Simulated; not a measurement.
# Bi2Rh3S2: further runs on the relaxed cell, part 2 of 4

This session takes Bi2Rh3S2 and sets out to relax it again with other functionals.

DFT PBE, scalar-relativistic, plane waves, PAW. The steps go on from the part before. Steps at another level of theory say so in their titles or inputs.

## (3) The cell under PBE+D3(BJ)

Contents of input.yaml:

```yaml
crystal:
  lattice:
    - [5.7430456018, -4.2131367597, -0.0459722793]
    - [5.7430456018, 4.2131367597, -0.0459722793]
    - [-5.5227746391, 0.0, 5.9455917527]
  atoms:
    - { symbol: Bi, position: [0.9924926109, 0.9924926109, 0.2443162289] }
    - { symbol: Bi, position: [0.4982024005, 0.4982024005, 0.2472591182] }
    - { symbol: Bi, position: [0.5017975995, 0.5017975995, 0.7527408818] }
    - { symbol: Bi, position: [0.0075073891, 0.0075073891, 0.7556837711] }
    - { symbol: Rh, position: [0.5, 0.0, 0.0] }
    - { symbol: Rh, position: [0.24716118, 0.75283882, 0.0] }
    - { symbol: Rh, position: [0.75283882, 0.24716118, 0.0] }
    - { symbol: Rh, position: [0.0, 0.5, 0.0] }
    - { symbol: Rh, position: [0.2430111243, 0.2430111243, 0.2392657742] }
    - { symbol: Rh, position: [0.7569888757, 0.7569888757, 0.7607342258] }
    - { symbol: S, position: [0.5428097103, 0.0035657347, 0.305372778] }
    - { symbol: S, position: [0.0035657347, 0.5428097103, 0.305372778] }
    - { symbol: S, position: [0.4571902897, 0.9964342653, 0.694627222] }
    - { symbol: S, position: [0.9964342653, 0.4571902897, 0.694627222] }
basis:
  ecutwfc: 420
kpoints:
  mp_grid: { grid: [6, 6, 6] }
hamiltonian:
  xc: pbe
  dispersion: d3bj
scf:
  occupations: { method: gaussian, width: 0.1 }
output:
  forces: true
  stress: true
  eigenvalues: true
relax:
  adjacent_minimum: "off"
  f_tol: 0.005
  max_steps: 50
  cell: { stress_tol: 0.05 }
```

The run is started by

```
$ dft run input.yaml --threads 8 --pin off --max-ram 22528MiB --backend cpu --events-out ev --progress --plain --runs-dir out
```

Standard output:

```text
Warning: RAYON_NUM_THREADS=8 ignored (pool sized by the plan → 8); use --threads N
Engine: dft, x86_64-unknown-linux-gnu
Pseudopotentials: kind: paw
Pseudopotential: Bi, paw, valence charge 15, recommended cutoff 420 eV (normal), Bi.paw
Pseudopotential: Rh, paw, valence charge 17, recommended cutoff 420 eV (normal), Rh.paw
Pseudopotential: S, paw, valence charge 6, recommended cutoff 420 eV (normal), S.paw
Functional definition: PBE
  parameter kappa = 0.804
  parameter beta = 0.06672455060314922
  exchange = pbe_x(kappa = kappa, mu = beta*pi^2/3)
  correlation = pbe_c(beta = beta)
Crystal: 14 atoms, lattice volume = 285.583 Å³
Basis set: ecut = 420 eV, 5581 PW (Γ), exchange–correlation on 96×96×120 points (8 copies of the dense FFT grid, shifted against one another)
Bands: 112, of which v1, the nominal top of the filled ones, is band 93 counted from 1 (92 counted from 0)
Symmetry: 4 space group operations
Space group: C2/m (ITA 12), of the structure as read, at distance tolerance 6.6e-5 Å
k-points: 68 of 216
Non-local potential: Bi, projectors of the file, l = 0: 2, l = 1: 2, l = 2: 2, l = 3: 2
Non-local potential: Rh, projectors of the file, l = 0: 3, l = 1: 2, l = 2: 2, l = 3: 1
Non-local potential: S, projectors of the file, l = 0: 2, l = 1: 2, l = 2: 2
PAW form: soft (Blöchl's): semilocal exchange-correlation on the pseudo side does not see the compensation charge
PAW one-centre angular grid: Bi, 590 points (default); XC on 64 Gauss nodes
PAW one-centre angular grid: Rh, 590 points (default); XC on 64 Gauss nodes
PAW one-centre angular grid: S, 110 points (default); XC on 64 Gauss nodes
Initial density: superposition of atomic densities (neutral atoms: chi_scale 0, normalization atom), corrected by the library's trained network
Initial wavefunctions: pseudopotential atomic-orbital guess
Functional: x = pbe(κ = 0.804, μ = 0.2195149727645171), c = pbe(β = 0.06672455060314922)
SCF iter   1: F=—  HF=-91623.850835 eV  |F-HF|=—  |Δ(HF+E_count)|=         —  Δρ=8.73e-3  dr2=2.43e-1  ethr=1.77e-3  ⟨swp⟩=5.9  Hψ=27992  notcnv=0  defer=93
preconditioner: auto → Kerker (q_TF=auto, 2.540 Å⁻¹)  [metal: Δε(μ)=0.002 eV  Ē_g=12.902 eV  σ=0.100 eV  W_gap=0.01  n_scr=78 (ndim 8)  ℏωp=25.8 eV  f_vac=0.002  D(μ)=9.41/eV (n_scr^D=76)]
SCF iter   2: F=—  HF=-91623.831880 eV  |F-HF|=—  |Δ(HF+E_count)|=   1.90e-2  Δρ=4.15e-3  dr2=7.57e-2  ethr=1.31e-4  ⟨swp⟩=1.0  Hψ=8772  notcnv=0  defer=111
SCF iter   3: F=—  HF=-91623.822694 eV  |F-HF|=—  |Δ(HF+E_count)|=   9.19e-3  Δρ=7.72e-4  dr2=4.86e-3  ethr=4.07e-5  ⟨swp⟩=2.1  Hψ=9446  notcnv=0  defer=111
SCF iter   4: F=—  HF=-91623.821878 eV  |F-HF|=—  |Δ(HF+E_count)|=   8.16e-4  Δρ=2.53e-4  dr2=4.73e-4  ethr=2.61e-6  ⟨swp⟩=2.0  Hψ=9598  notcnv=0  defer=111
SCF iter   5: F=—  HF=-91623.821825 eV  |F-HF|=—  |Δ(HF+E_count)|=   5.26e-5  Δρ=9.31e-5  dr2=6.29e-5  ethr=2.54e-7  ⟨swp⟩=2.0  Hψ=9614  notcnv=0  defer=111
SCF iter   6: F=—  HF=-91623.821390 eV  |F-HF|=—  |Δ(HF+E_count)|=   4.35e-4  Δρ=3.98e-5  dr2=6.23e-6  ethr=3.38e-8  ⟨swp⟩=2.0  Hψ=9964  notcnv=0  defer=111
SCF iter   7: F=—  HF=-91623.821391 eV  |F-HF|=—  |Δ(HF+E_count)|=   1.03e-6  Δρ=1.26e-5  dr2=1.08e-6  ethr=3.35e-9  ⟨swp⟩=2.0  Hψ=10126  notcnv=0  defer=113
SCF iter   8: F=-91623.821391 eV  HF=-91623.821391 eV  |F-HF|=3.08e-8  |Δ(HF+E_count)|=   1.53e-7  Δρ=6.41e-6  dr2=9.55e-8  ethr=5.38e-11  ⟨swp⟩=9.7  Hψ=39356  notcnv=0
SCF 1 converged in 8 iterations: F = -91623.821391 eV  dr2 = 9.55e-8
relax step   1: F+E_penalty+E_count = -91623.82139139 eV  Δ(F+E_penalty+E_count) = +0.000e0 eV  max|allowed force component| = 2.735e-2 eV/Å  Δτ_max = 0.0000 Å  P = -3.868 GPa  Ω = 285.583 Å³  (8 SCF iters, dr2 threshold 1.00e-7 eV, accepted)
[... from here on, the SCF cycles and remarks between the steps are left out ...]
relax step   2: F+E_penalty+E_count = -91623.70644683 eV  Δ(F+E_penalty+E_count) = +1.149e-1 eV  max|allowed force component| = 2.666e-1 eV/Å  Δτ_max = 0.1241 Å  P = +6.621 GPa  Ω = 253.517 Å³  energy of the carried Pulay correction = +1.204e-2 eV  (7 SCF iters, dr2 threshold 1.40e-6 eV, rejected (line search))
relax step   3: F+E_penalty+E_count = -91624.02331850 eV  Δ(F+E_penalty+E_count) = -2.019e-1 eV  max|allowed force component| = 1.133e-1 eV/Å  Δτ_max = 0.0478 Å  P = -0.681 GPa  Ω = 272.821 Å³  energy of the carried Pulay correction = +4.625e-3 eV  (11 SCF iters, accepted)
relax step   4: F+E_penalty+E_count = -91624.02358747 eV  Δ(F+E_penalty+E_count) = -2.690e-4 eV  max|allowed force component| = 1.593e-1 eV/Å  Δτ_max = 0.0686 Å  P = +0.262 GPa  Ω = 269.618 Å³  energy of the carried Pulay correction = +5.820e-3 eV  (7 SCF iters, dr2 threshold 1.40e-6 eV, rejected (line search))
relax step   5: F+E_penalty+E_count = -91624.03445300 eV  Δ(F+E_penalty+E_count) = -1.113e-2 eV  max|allowed force component| = 9.517e-2 eV/Å  Δτ_max = 0.0327 Å  P = -0.223 GPa  Ω = 269.825 Å³  energy of the carried Pulay correction = +5.742e-3 eV  (10 SCF iters, accepted)
relax step   6: F+E_penalty+E_count = -91624.03686183 eV  Δ(F+E_penalty+E_count) = -2.409e-3 eV  max|allowed force component| = 1.578e-2 eV/Å  Δτ_max = 0.0143 Å  P = +0.006 GPa  Ω = 269.937 Å³  energy of the carried Pulay correction = +5.700e-3 eV  (6 SCF iters, dr2 threshold 5.66e-7 eV, accepted)
relax step   7: F+E_penalty+E_count = -91624.03700318 eV  Δ(F+E_penalty+E_count) = -1.413e-4 eV  max|allowed force component| = 6.106e-3 eV/Å  Δτ_max = 0.0043 Å  P = +0.006 GPa  Ω = 269.960 Å³  energy of the carried Pulay correction = +5.692e-3 eV  (6 SCF iters, dr2 threshold 1.56e-8 eV, accepted)
relax step   8: F+E_penalty+E_count = -91624.03703161 eV  Δ(F+E_penalty+E_count) = -2.843e-5 eV  max|allowed force component| = 3.721e-3 eV/Å  Δτ_max = 0.0031 Å  P = -0.002 GPa  Ω = 269.950 Å³  energy of the carried Pulay correction = +5.696e-3 eV  (7 SCF iters, dr2 threshold 2.33e-9 eV, accepted)
relax step   9: F+E_penalty+E_count = -91624.03123755 eV  Δ(F+E_penalty+E_count) = +5.794e-3 eV  max|allowed force component| = 3.862e-3 eV/Å  Δτ_max = 0.0000 Å  P = +0.002 GPa  Ω = 269.950 Å³  stress off target by 5.44e-3 GPa  SCF on the basis re-selected at this cell (its energy is not comparable with the rows above)  (6 SCF iters)
basis re-selected at this cell: Δ(F+E_penalty+E_count) = +5.794e-3 eV, ΔP = +0.004 GPa vs the last step (what re-selecting the basis moved, of the pressure what is left beyond the Pulay correction that the steps carried, after the strain that the cell walked since its last selection, with what the two solves' SCF thresholds leave and, on support functions, any second-order correction that the steps lacked; it is no measure of the basis error at this ecutwfc). The dense FFT grid was sized anew with the basis: this SCF ran on 48×48×54 points, the steps before it on 48×48×60, so part of this shift can come from that change (see relax.cell in the input reference). This SCF's stress stands 5.44e-3 GPa from its target on what of the cell is left free (relax.cell.stress_tol is 5.00e-2 GPa) and its largest allowed force component is 3.86e-3 eV/Å (relax.f_tol is 5.00e-3 eV/Å): within both
SCF converged after 6 iterations
Free energy (F): -91624.031238 eV
Harris-Foulkes:  -91624.031238 eV  (|F-HF|=2.91e-11)
Internal energy: -91623.983968 eV  (E = F + TS)
E sigma→0 (E₀):  -91624.007603 eV
Entropy (-TS):   -0.047269 eV (-3.376 meV/atom)
Fermi energy:    14.443697 eV
--- Per-component energies (eV) ---
  E_band       = -1318.294426
  E_kinetic    = 5100.032241
  E_local      = -21405.289695  (includes V_loc(G=0)·N_el)
  E_nonlocal   = 4497.690877
  E_hartree    = 7950.639902
  E_xc         = -2330.770048
  E_vxc        = -2606.208968  (∫ρ·V_xc dr)
  E_paw        = -66585.026452  (= ΣΔE_a)
  E_vpaw       = -2805.803117  (= ΣTr[D̂ρ^β])
  E_aug_tail   = 0.003494  (compensation charges beyond the density's cutoff)
  E_ewald      = -18844.164762
  E_disp       = -7.099525  (pairwise vdW)
  E_smearing   = -0.047269  (= −TS)
  E_closure    = -0.000000  (closes the sum)
  Σ components = -91624.031238   (vs F -91624.031238, Δ=0.00e0)
--- Forces (eV/Å), atoms counted from 1 ---
  atom   1  Bi    -0.00385266    -0.00000000    -0.00181249
  atom   2  Bi     0.00069113    -0.00000000    -0.00039615
  atom   3  Bi    -0.00069113     0.00000000     0.00039615
  atom   4  Bi     0.00385266     0.00000000     0.00181249
  atom   5  Rh     0.00000000     0.00000000     0.00000000
  atom   6  Rh     0.00000000     0.00386187    -0.00000000
  atom   7  Rh     0.00000000    -0.00386187     0.00000000
  atom   8  Rh     0.00000000     0.00000000     0.00000000
  atom   9  Rh     0.00170830    -0.00000000     0.00168710
  atom  10  Rh    -0.00170830     0.00000000    -0.00168710
  atom  11  S      0.00001286    -0.00145113     0.00049422
  atom  12  S      0.00001286     0.00145113     0.00049422
  atom  13  S     -0.00001286     0.00145113    -0.00049422
  atom  14  S     -0.00001286    -0.00145113    -0.00049422
  max |Σ_I F_I| component: 2.17e-19 eV/Å
--- Stress (GPa, compression-positive) ---
        0.003495      -0.000000      -0.000565
       -0.000000       0.005436      -0.000000
       -0.000565      -0.000000      -0.003582
  P = ⅓ Tr σ = 0.0018 GPa (0.018 kbar)
--- Band table (eV; the first three rows and the last of 68) ---
  k-point 0: bands = ["-64.1121", "-64.1098", "-64.0625", "-64.0623", "-64.0136", "-64.0112", "-32.4135", "-32.4081", "-32.3592", "-32.2714", "-32.2076", "-32.1964", "-31.9682", "-31.9581", "-31.9025", "-31.8808", "-31.8597", "-31.8516", "-31.8514", "-31.8369", "-31.8064", "-31.8042", "-31.7814", "-31.7692", "-8.6385", "-8.6382", "-8.6356", "-8.6324", "-8.6317", "-8.6252", "-8.6213", "-8.6173", "-8.6166", "-8.6058", "-8.6035", "-8.5993", "-8.5981", "-8.5967", "-8.5928", "-8.5882", "-8.5828", "-8.5754", "-8.5751", "-8.5506", "-0.4218", "0.7559", "0.8512", "0.8778", "2.9051", "3.3997", "3.4516", "3.5739", "7.4559", "7.7181", "7.7203", "7.7280", "7.8876", "8.0425", "9.6415", "9.7768", "9.8480", "10.2311", "10.2589", "10.3216", "10.5011", "10.5157", "10.7594", "10.7808", "10.7909", "10.8191", "10.8743", "11.0461", "11.1464", "11.1786", "11.3604", "11.6277", "11.7476", "11.8287", "11.9980", "12.2307", "12.2551", "12.6741", "12.6829", "12.8692", "13.0727", "13.1289", "13.1388", "13.1557", "13.2018", "13.3075", "13.6201", "14.4551", "14.7069", "15.2256", "15.6392", "15.6529", "15.7670", "16.0827", "16.5373", "16.9188", "17.0046", "17.1724", "17.3747", "17.9652", "18.0893", "18.1764", "18.3171", "18.3632", "18.6604", "18.8196", "19.1762", "19.2665"]
[... 3 lines left out ...]
--- Relaxed structure (8 steps of the walk, 6 accepted, 1 SCFs on fresh bases) ---
  F+E_penalty+E_count = -91624.03123755 eV   max|allowed force component| = 3.862e-3 eV/Å   (the final SCF, on the basis selected at the relaxed cell)
  cell:  # Å, volume = 269.9497 Å³
    - [5.657241936548926, -4.157177938154183, -0.03674040360581958]
    - [5.657241936548926, 4.157177938154183, -0.036740403605819594]
    - [-5.432074387675387, -1.5724287065374463e-17, 5.774454048125685]
  atoms:
    - { symbol: Bi, position: [0.9950393504433885, 0.9950393504433885, 0.25350029848985206] }
    - { symbol: Bi, position: [0.49958323186993503, 0.49958323186993503, 0.24829660806552664] }
    - { symbol: Bi, position: [0.5004167681300649, 0.5004167681300649, 0.7517033919344733] }
    - { symbol: Bi, position: [0.004960649556611407, 0.004960649556611407, 0.7464997015101478] }
    - { symbol: Rh, position: [0.5, -3.599551212651875e-17, 4.336808689942018e-19] }
    - { symbol: Rh, position: [0.24902568567827751, 0.7509743143217227, 8.673617379884035e-19] }
    - { symbol: Rh, position: [0.7509743143217227, 0.24902568567827751, 1.734723475976807e-18] }
    - { symbol: Rh, position: [-3.664603343001005e-17, 0.5, 0.0] }
    - { symbol: Rh, position: [0.24488919347641208, 0.24488919347641208, 0.2479106712002396] }
    - { symbol: Rh, position: [0.7551108065235879, 0.7551108065235879, 0.7520893287997606] }
    - { symbol: S, position: [0.5496101300865578, 0.004791551076914202, 0.31441050368554735] }
    - { symbol: S, position: [0.004791551076914202, 0.5496101300865578, 0.31441050368554735] }
    - { symbol: S, position: [0.4503898699134423, 0.9952084489230857, 0.6855894963144527] }
    - { symbol: S, position: [0.9952084489230857, 0.4503898699134423, 0.6855894963144527] }
```

It took 3.4 min on 8 threads of Intel Xeon at 2.70GHz, shared host; peak memory 2.6 GiB.

Relaxation path:

| step | energy from step 1 (eV/cell) | largest force component (eV/Å) | pressure (GPa) | volume (Å³) |
| --- | --- | --- | --- | --- |
| 1 | 0.0000 | 0.0273 | -3.87 | 285.58 |
| 2 | 0.1149 | 0.2666 | 6.62 | 253.52 |
| 3 | -0.2019 | 0.1133 | -0.68 | 272.82 |
| 4 | -0.2022 | 0.1593 | 0.26 | 269.62 |
| 5 | -0.2131 | 0.0952 | -0.22 | 269.82 |
| 6 | -0.2155 | 0.0158 | 0.01 | 269.94 |
| 7 | -0.2156 | 0.0061 | 0.01 | 269.96 |
| 8 | -0.2156 | 0.0037 | 0.00 | 269.95 |
| 9 | -0.2098 | 0.0039 | 0.00 | 269.95 |

Step 1 is the start. Step 9 repeats the geometry before it on a plane-wave basis chosen anew for that cell, so its energy need not be comparable with the rows above. Steps 2, 4 were tried and not accepted.

Lengths and angles in the start's conventional setting:

|  | before | after | change |
| --- | --- | --- | --- |
| a (Å) | 11.486 | 11.315 | -1.5 % |
| b (Å) | 8.426 | 8.314 | -1.3 % |
| c (Å) | 8.115 | 7.928 | -2.3 % |
| β (°) | 133.35 | 133.62 | +0.2 % |
| volume (Å³/atom) | 20.40 | 19.28 | -5.5 % |
| shortest distance (Å) | 2.305 | 2.297 | -0.4 % |
| space group (0.01 Å) | C2/m | C2/m | same |

The run keeps the 4 symmetry operations of the start, so it could not have lowered the symmetry.

[end of part 2 of 4]
